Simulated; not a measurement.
**Ge2H (quartet): one geometry, many settings**

What do other methods and options give for Ge2H (quartet) at this geometry, and how long do they take?

The runs use an electronic-structure code, Gaussian basis; the settings change from run to run.

23 further runs of the same task are left out: 10 that didn't finish, 13 set aside as unsound or not needed.

## Step 1: The system

The geometry is a PBE0/def2-TZVP stationary point (not a proven minimum). No spin-orbit coupling is included. The filled d shell of Ge may be among the frozen orbitals whatever the setting's name suggests; the logs give the count.

3 atoms, charge 0, spin multiplicity 4.

Atoms are counted from 1 here; the program's logs count them from 0.

Bond lengths: Ge1–Ge2 2.463 Å, Ge1–H3 1.593 Å. Angles: Ge2–Ge1–H3 107.0°.

## Step 2: MRCISD+Q(3,4)/cc-pVDZ

File in.yaml:

```yaml
crystal:
  periodic: [false, false, false]
  atoms:
    - {symbol: Ge, position_ang: [0.000000, -0.042268, 1.219169]}
    - {symbol: Ge, position_ang: [0.000000, 0.021899, -1.243104]}
    - {symbol: H, position_ang: [0.000000, 1.467966, 1.724950]}
basis:
  gaussian: {orbitals: cc-pVDZ}
magnetization: {spin_polarized: false, initial_magnetization: 3}
correlation: {method: fic_mrcisd_q, electrons: outside_noble_gas, active_space: {window: {electrons: 3, orbitals: 4}}}
```

The run is started by

```console
> dft run in.yaml --threads 1 --pin off --events-out ev --progress --plain --max-ram 2393MiB
```

The program printed:

```text
Functional definition: HF
  name "HF"
  cite "Fock, Z. Phys. 61, 126 (1930) doi:10.1007/BF01340294"
  parent pbe
  exchange = exact_x
  correlation = 0
700 factors; integrals over basis functions are off by at most 1.2e-3 eV
mean field evaluation 1: about -112959.0334 eV, gradient 6.3e0 eV
mean field evaluation 2: about -112959.0353 eV, gradient 6.3e0 eV
mean field evaluation 4: about -112959.4948 eV, gradient 9.5e-1 eV
mean field evaluation 8: about -112959.5051 eV, gradient 1.0e-1 eV
mean field evaluation 16: about -112958.7608 eV, gradient 4.6e-2 eV
mean field evaluation 32: about -112958.6681 eV, gradient 4.1e0 eV
mean field -112959.50892830 eV, -4151.1853864097 hartree, gradient 8.4e-6 eV, S^2 3.750000; 8 other end points of the search recorded, 0 dependent functions left out
reference -112959.50892830 eV, -4151.1853864097 hartree; 34, 31 occupied and 25, 28 virtual orbitals, 700 factors
state -112959.50892830 eV, -4151.1853864097 hartree
contracted CI cycle   1: correlation 0.00000000 eV, 0.0000000000 hartree, residual 1.29e1 eV
contracted CI cycle   2: correlation -3.92342693 eV, -0.1441832805 hartree, residual 2.13e0 eV
contracted CI cycle   3: correlation -4.05911563 eV, -0.1491697479 hartree, residual 5.78e-1 eV
contracted CI cycle   4: correlation -4.06981141 eV, -0.1495628107 hartree, residual 1.80e-1 eV
contracted CI cycle   5: correlation -4.07093194 eV, -0.1496039894 hartree, residual 5.90e-2 eV
contracted CI cycle   6: correlation -4.07105396 eV, -0.1496084737 hartree, residual 2.17e-2 eV
contracted CI cycle   7: correlation -4.07107351 eV, -0.1496091920 hartree, residual 9.04e-3 eV
contracted CI cycle   8: correlation -4.07107647 eV, -0.1496093008 hartree, residual 3.43e-3 eV
contracted CI cycle   9: correlation -4.07107689 eV, -0.1496093163 hartree, residual 1.32e-3 eV
contracted CI cycle  10: correlation -4.07107695 eV, -0.1496093186 hartree, residual 4.78e-4 eV
state -112959.50892830 eV, -4151.1853864097 hartree; corrected -112964.08144681 eV, -4151.3534233658 hartree
WARN: 1 active orbitals are nearly empty or full. The corrections depend on them more than the energy does, and are more stable in an active space without them
Total energy: -112964.08144681 eV, -4151.3534233658 hartree
```

Run time: 6 s. Hardware: 1 thread of Arm Neoverse V2, shared host.

From the report: 2 determinants; active occupations 1.00, 1.00, 1.00, 0.00. The report marks this result as in doubt.

## Step 3: MRCISD+Q(7,5)/6-31G

File in.yaml:

```yaml
crystal:
  periodic: [false, false, false]
  atoms:
    - {symbol: Ge, position_ang: [0.000000, -0.042268, 1.219169]}
    - {symbol: Ge, position_ang: [0.000000, 0.021899, -1.243104]}
    - {symbol: H, position_ang: [0.000000, 1.467966, 1.724950]}
basis:
  gaussian: {orbitals: 6-31G}
magnetization: {spin_polarized: false, initial_magnetization: 3}
correlation: {method: fic_mrcisd_q, electrons: outside_noble_gas, active_space: {window: {electrons: 7, orbitals: 5}}}
scf: {lower_state_search: off}
```

The command is unchanged.

The program printed:

```text
Functional definition: HF
  name "HF"
  cite "Fock, Z. Phys. 61, 126 (1930) doi:10.1007/BF01340294"
  parent pbe
  exchange = exact_x
  correlation = 0
these checks for a lower state are left out or cut short: stability, starts, cluster_reference, orbital_swaps, neighbouring_geometries, increment
534 factors; integrals over basis functions are off by at most 5.3e-4 eV
mean field evaluation 1: about -112942.2329 eV, gradient 5.8e0 eV
mean field evaluation 2: about -112942.2560 eV, gradient 5.9e0 eV
mean field evaluation 4: about -112942.6743 eV, gradient 1.1e0 eV
mean field evaluation 8: about -112942.6856 eV, gradient 2.4e-1 eV
mean field evaluation 16: about -112942.7056 eV, gradient 1.7e-4 eV
mean field -112942.70557063 eV, -4150.5678744053 hartree, gradient 3.0e-6 eV, S^2 3.750000; 0 other end points of the search recorded, 0 dependent functions left out
reference -112942.70557063 eV, -4150.5678744053 hartree; 34, 31 occupied and 26, 29 virtual orbitals, 534 factors
state -112942.70801598 eV, -4150.5679642702 hartree
contracted CI cycle   1: correlation 0.00000000 eV, 0.0000000000 hartree, residual 9.70e0 eV
contracted CI cycle   2: correlation -2.21284480 eV, -0.0813205465 hartree, residual 2.25e0 eV
contracted CI cycle   3: correlation -2.35555052 eV, -0.0865648849 hartree, residual 6.84e-1 eV
contracted CI cycle   4: correlation -2.36984803 eV, -0.0870903086 hartree, residual 2.28e-1 eV
contracted CI cycle   5: correlation -2.37133120 eV, -0.0871448144 hartree, residual 7.18e-2 eV
contracted CI cycle   6: correlation -2.37149997 eV, -0.0871510164 hartree, residual 2.75e-2 eV
contracted CI cycle   7: correlation -2.37152608 eV, -0.0871519759 hartree, residual 1.05e-2 eV
contracted CI cycle   8: correlation -2.37152910 eV, -0.0871520868 hartree, residual 3.33e-3 eV
contracted CI cycle   9: correlation -2.37152941 eV, -0.0871520982 hartree, residual 1.16e-3 eV
contracted CI cycle  10: correlation -2.37152945 eV, -0.0871520997 hartree, residual 4.36e-4 eV
state -112942.70801598 eV, -4150.5679642702 hartree; corrected -112945.30232442 eV, -4150.6633033469 hartree
Total energy: -112945.30232442 eV, -4150.6633033469 hartree
Checks for a lower state left out: stability, starts, cluster_reference, orbital_swaps, neighbouring_geometries, increment
```

Run time: 2.4 s. Hardware: 1 thread of Arm Neoverse V2, shared host.

From the report: 6 determinants; active occupations 2.00, 2.00, 1.00, 1.00, 1.00.

## Step 4: NEVPT2(9,6)/cc-pVDZ

File in.yaml:

```yaml
crystal:
  periodic: [false, false, false]
  atoms:
    - {symbol: Ge, position_ang: [0.000000, -0.042268, 1.219169]}
    - {symbol: Ge, position_ang: [0.000000, 0.021899, -1.243104]}
    - {symbol: H, position_ang: [0.000000, 1.467966, 1.724950]}
basis:
  gaussian: {orbitals: cc-pVDZ, point_charges: [{charge: -1.00, position_ang: [3.491, 0.645, -0.065]}]}
magnetization: {spin_polarized: false, initial_magnetization: 3}
hamiltonian: {pseudopotentials: {relativity: none}}
correlation: {method: sc_nevpt2, electrons: outside_noble_gas, active_space: {window: {electrons: 9, orbitals: 6}, states: [{multiplicity: 4, weights: [1, 1, 1]}], root: 1}}
```

The command is unchanged.

The program printed:

```text
Functional definition: HF
  name "HF"
  cite "Fock, Z. Phys. 61, 126 (1930) doi:10.1007/BF01340294"
  parent pbe
  exchange = exact_x
  correlation = 0
1167 factors; integrals over basis functions are off by at most 1.4e-7 eV
mean field evaluation 1: about -112959.3097 eV, gradient 6.7e0 eV
mean field evaluation 2: about -112959.3281 eV, gradient 6.8e0 eV
mean field evaluation 4: about -112959.8304 eV, gradient 1.0e0 eV
mean field evaluation 8: about -112959.8501 eV, gradient 1.8e-1 eV
mean field evaluation 16: about -112958.3990 eV, gradient 5.7e0 eV
mean field evaluation 32: about -112959.2139 eV, gradient 3.1e0 eV
mean field -112959.85114889 eV, -4151.1979627844 hartree, gradient 2.0e-6 eV, S^2 3.750000; 6 other end points of the search recorded, 0 dependent functions left out
reference -112959.85114889 eV, -4151.1979627844 hartree; 34, 31 occupied and 25, 28 virtual orbitals, 1167 factors
state -112959.80839977 eV, -4151.1963917832 hartree
state -112957.20625124 eV, -4151.1007645887 hartree
state -112956.74987347 eV, -4151.0839930149 hartree
state -112959.80839977 eV, -4151.1963917832 hartree; corrected -112962.99824294 eV, -4151.3136163578 hartree
state -112957.20625124 eV, -4151.1007645887 hartree; corrected -112960.69585311 eV, -4151.2290050923 hartree
state -112956.74987347 eV, -4151.0839930149 hartree; corrected -112960.30783324 eV, -4151.2147456251 hartree
Total energy: -112960.69585311 eV, -4151.2290050923 hartree
```

It took 5.5 s on 1 thread of Arm Neoverse V2, shared host.

From the report: 20 determinants; active occupations (of the averaged states) 2.00, 2.00, 1.34, 1.33, 1.33, 1.00.

## Step 5: MP2 on ROHF/def2-mTZVP

File in.yaml:

```yaml
crystal:
  periodic: [false, false, false]
  atoms:
    - {symbol: Ge, position_ang: [0.000000, -0.042268, 1.219169]}
    - {symbol: Ge, position_ang: [0.000000, 0.021899, -1.243104]}
    - {symbol: H, position_ang: [0.000000, 1.467966, 1.724950]}
basis:
  gaussian: {orbitals: def2-mTZVP}
magnetization: {spin_polarized: false, initial_magnetization: 3}
correlation: {method: mp2, electrons: outside_noble_gas}
output: {forces: true}
```

Same command.

The program printed:

```text
Functional definition: HF
  name "HF"
  cite "Fock, Z. Phys. 61, 126 (1930) doi:10.1007/BF01340294"
  parent pbe
  exchange = exact_x
  correlation = 0
713 factors; integrals over basis functions are off by at most 7.4e-4 eV
mean field evaluation 1: about -112960.5016 eV, gradient 6.7e0 eV
mean field evaluation 2: about -112960.5018 eV, gradient 6.7e0 eV
mean field evaluation 4: about -112960.9719 eV, gradient 1.7e0 eV
mean field evaluation 8: about -112960.9885 eV, gradient 8.0e-2 eV
mean field evaluation 16: about -112960.2508 eV, gradient 1.1e-4 eV
mean field evaluation 32: about -112960.9827 eV, gradient 2.4e-1 eV
mean field -112960.98866618 eV, -4151.2397657739 hartree, gradient 3.6e-6 eV, S^2 3.750000; 8 other end points of the search recorded, 0 dependent functions left out
mean field evaluation 64: about -112961.1455 eV, gradient 2.7e-4 eV
28 core orbitals not correlated: weight in the atoms' cores, before any rotation towards them, 1.000 or more for the frozen orbitals, at most 0.000 for the correlated occupied ones
reference -112960.98866618 eV, -4151.2397657739 hartree; 6, 3 occupied and 41, 44 virtual orbitals, 713 factors
second order -3.39302896 eV of doubles, -0.07865771 eV of singles
the calculation of the forces begins
mean field evaluation 96: about -112960.9886 eV, gradient 3.9e-3 eV
Total energy: -112964.46035285 eV, -4151.3673479059 hartree
Atom 0 at     0.000000    -0.042268     1.219169 Å, force     0.000000    -0.321576     0.454228 eV/Å
Atom 1 at     0.000000     0.021899    -1.243104 Å, force    -0.000000     0.155557    -0.267578 eV/Å
Atom 2 at     0.000000     1.467966     1.724950 Å, force    -0.000000     0.166019    -0.186650 eV/Å
Dipole moment:    -0.000000    -0.006669     0.127146 e Å
```

Wall time 12 s (1 thread of Arm Neoverse V2, shared host).

## Step 6: CASSCF(5,4)/cc-pVDZ

in.yaml: that of step 5 with these lines changed.

```diff
@@ -7,5 +7,4 @@
 basis:
-  gaussian: {orbitals: def2-mTZVP}
+  gaussian: {orbitals: cc-pVDZ}
 magnetization: {spin_polarized: false, initial_magnetization: 3}
-correlation: {method: mp2, electrons: outside_noble_gas}
-output: {forces: true}
+correlation: {active_space: {window: {electrons: 5, orbitals: 4}}}
```

Same command.

The program printed:

```text
Functional definition: HF
  name "HF"
  cite "Fock, Z. Phys. 61, 126 (1930) doi:10.1007/BF01340294"
  parent pbe
  exchange = exact_x
  correlation = 0
700 factors; integrals over basis functions are off by at most 1.2e-3 eV
mean field evaluation 1: about -112959.0334 eV, gradient 6.3e0 eV
mean field evaluation 2: about -112959.0353 eV, gradient 6.3e0 eV
mean field evaluation 4: about -112959.4948 eV, gradient 9.5e-1 eV
mean field evaluation 8: about -112959.5051 eV, gradient 1.0e-1 eV
mean field evaluation 16: about -112958.7608 eV, gradient 4.6e-2 eV
mean field evaluation 32: about -112958.6681 eV, gradient 4.1e0 eV
mean field -112959.50892830 eV, -4151.1853864097 hartree, gradient 8.4e-6 eV, S^2 3.750000; 8 other end points of the search recorded, 0 dependent functions left out
reference -112959.50892830 eV, -4151.1853864097 hartree; 34, 31 occupied and 25, 28 virtual orbitals, 700 factors
state -112959.50892830 eV, -4151.1853864097 hartree
Total energy: -112959.50892830 eV, -4151.1853864097 hartree
```

It took 7.5 s on 1 thread of Arm Neoverse V2, shared host.

From the report: 4 determinants; active occupations 2.00, 1.00, 1.00, 1.00. With so small a space the active step adds no correlation: the energy is the mean field's.

(Part 1 of 2 ends here.)
